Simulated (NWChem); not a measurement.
**BrF (bromine fluoride): wB97X/DGauss-DZVP**

What is the electronic atomisation energy of BrF (bromine fluoride) at wB97X/DGauss-DZVP? 

The calculation is run with NWChem 7.3.0.

**What was measured.**

From NIST CCCBDB, for the gas: dipole moment 1.42 D.

The results are compared with them further down.

### 1 Starting point

The species is BrF (2 atoms), meant as a singlet with charge 0. SMILES: `FBr`. The shape is that of a PBE0-D4/def2-TZVP optimisation.

Bond lengths: F1–Br2 1.754 Å.

### 2 The energy at wB97X/DGauss-DZVP

Input file mol.xyz:

```xyz
2

F      0.000000     0.000000     0.023210
Br     0.000000     0.000000     1.776730
```

Input file mol.nw:

```
start mol
memory stack 880 mb heap 220 mb global 1100 mb

geometry units angstroms noautosym nocenter noautoz
load mol.xyz
end

basis spherical bse
F library DGauss-DZVP
Br library DGauss-DZVP
end

dft
xc wb97x
grid fine
convergence energy 1e-08
iterations 100
mulliken
noprint "final vectors analysis"
end

task dft energy
```

Started as:

```
$ nwchem mol.nw > mol.out
```

Standard output:

```text
[...]
          Wavefunction type:  closed shell.
          No. of atoms     :     2
          No. of electrons :    44
[...]
          Charge           :     0
          Spin multiplicity:     1
[...]
          AO basis - number of functions:    41
[...]
              XC Information
              --------------
                       wb97x  Method XC Functional
                     Hartree-Fock (Exact) Exchange  1.000
                         wb97x Exchange Functional  1.000
                      wb97x Correlation Functional  1.000
[...]
 d= 0,ls=0.0,diis     1  -2673.4277346640 -2.77D+03  1.45D-02  2.74D-01     0.5
[...]
 d= 0,ls=0.0,diis     8  -2673.4553979891 -1.95D-09  4.99D-07  2.58D-10     3.4
         Total DFT energy =    -2673.455397989088
      One electron energy =    -3906.955746782613
           Coulomb energy =     1239.998936140786
    Exchange-Corr. energy =     -101.559284365205
 Nuclear repulsion energy =       95.060697017944
[...]
      Total Density - Mulliken Population Analysis
     ---------------------------------------------
    Atom       Charge   Shell Charges
 -----------   ------   -------------------------------------------------------
    1 F    9     9.30   2.00  0.99  0.96  3.99  1.34  0.01
    2 Br  35    34.70   2.00  2.00  2.00  1.17  0.80  6.00  6.01  3.84  0.80  9.93  0.16
[...]
```

It took 4.2 s on 1 thread of Intel Xeon 6975P-C (Granite Rapids), shared host; peak memory 0.11 GiB.

### 3 The Br atom at the same level

Input file run.nw:

```
start run
memory 2200 mb

geometry units angstroms noautosym nocenter noautoz
  Br     0.000000     0.000000     0.000000
end

basis spherical bse
  * library DGauss-DZVP
end

dft
  xc wb97x
  mult 2
  grid fine
  convergence energy 1e-08
  maxiter 100
  mulliken
  noprint "final vectors analysis"
end

task dft energy
```

Run the same way, it converges to -2573.64296 Eh (log not shown).

### 4 The F atom

Input file m1.nw:

```
start m1
memory stack 880 mb heap 220 mb global 1100 mb

geometry units angstrom noautosym nocenter noautoz
 F     0.000000    0.000000    0.000000
end

basis spherical bse
 * library DGauss-DZVP
end

dft
 xc wb97x
 mult 2
 grid fine
 convergence energy 1e-08
 maxiter 100
 mulliken
 noprint "final vectors analysis"
end

task dft energy
```

Run the same way, it converges to -99.72530 Eh (log not shown).

### 5 Summary of results

At wB97X/DGauss-DZVP:

| quantity | value |
| --- | --- |
| molecule: total energy | -2673.45540 Eh |
| molecule: dipole moment | 1.68 D |
| Br atom: total energy | -2573.64296 Eh |
| Br atom: ⟨S²⟩ | 0.752 |
| F atom: total energy | -99.72530 Eh |
| F atom: ⟨S²⟩ | 0.751 |
| electronic atomisation energy | 2.371 eV |

What this shows: Taking the molecule apart into free atoms costs 2.37 eV (229 kJ/mol), before zero-point energy and without spin-orbit coupling. At wB97X/DGauss-DZVP: The measured dipole moment is 1.42 D (NIST CCCBDB); the computed value is 0.26 D (18 %) too high.
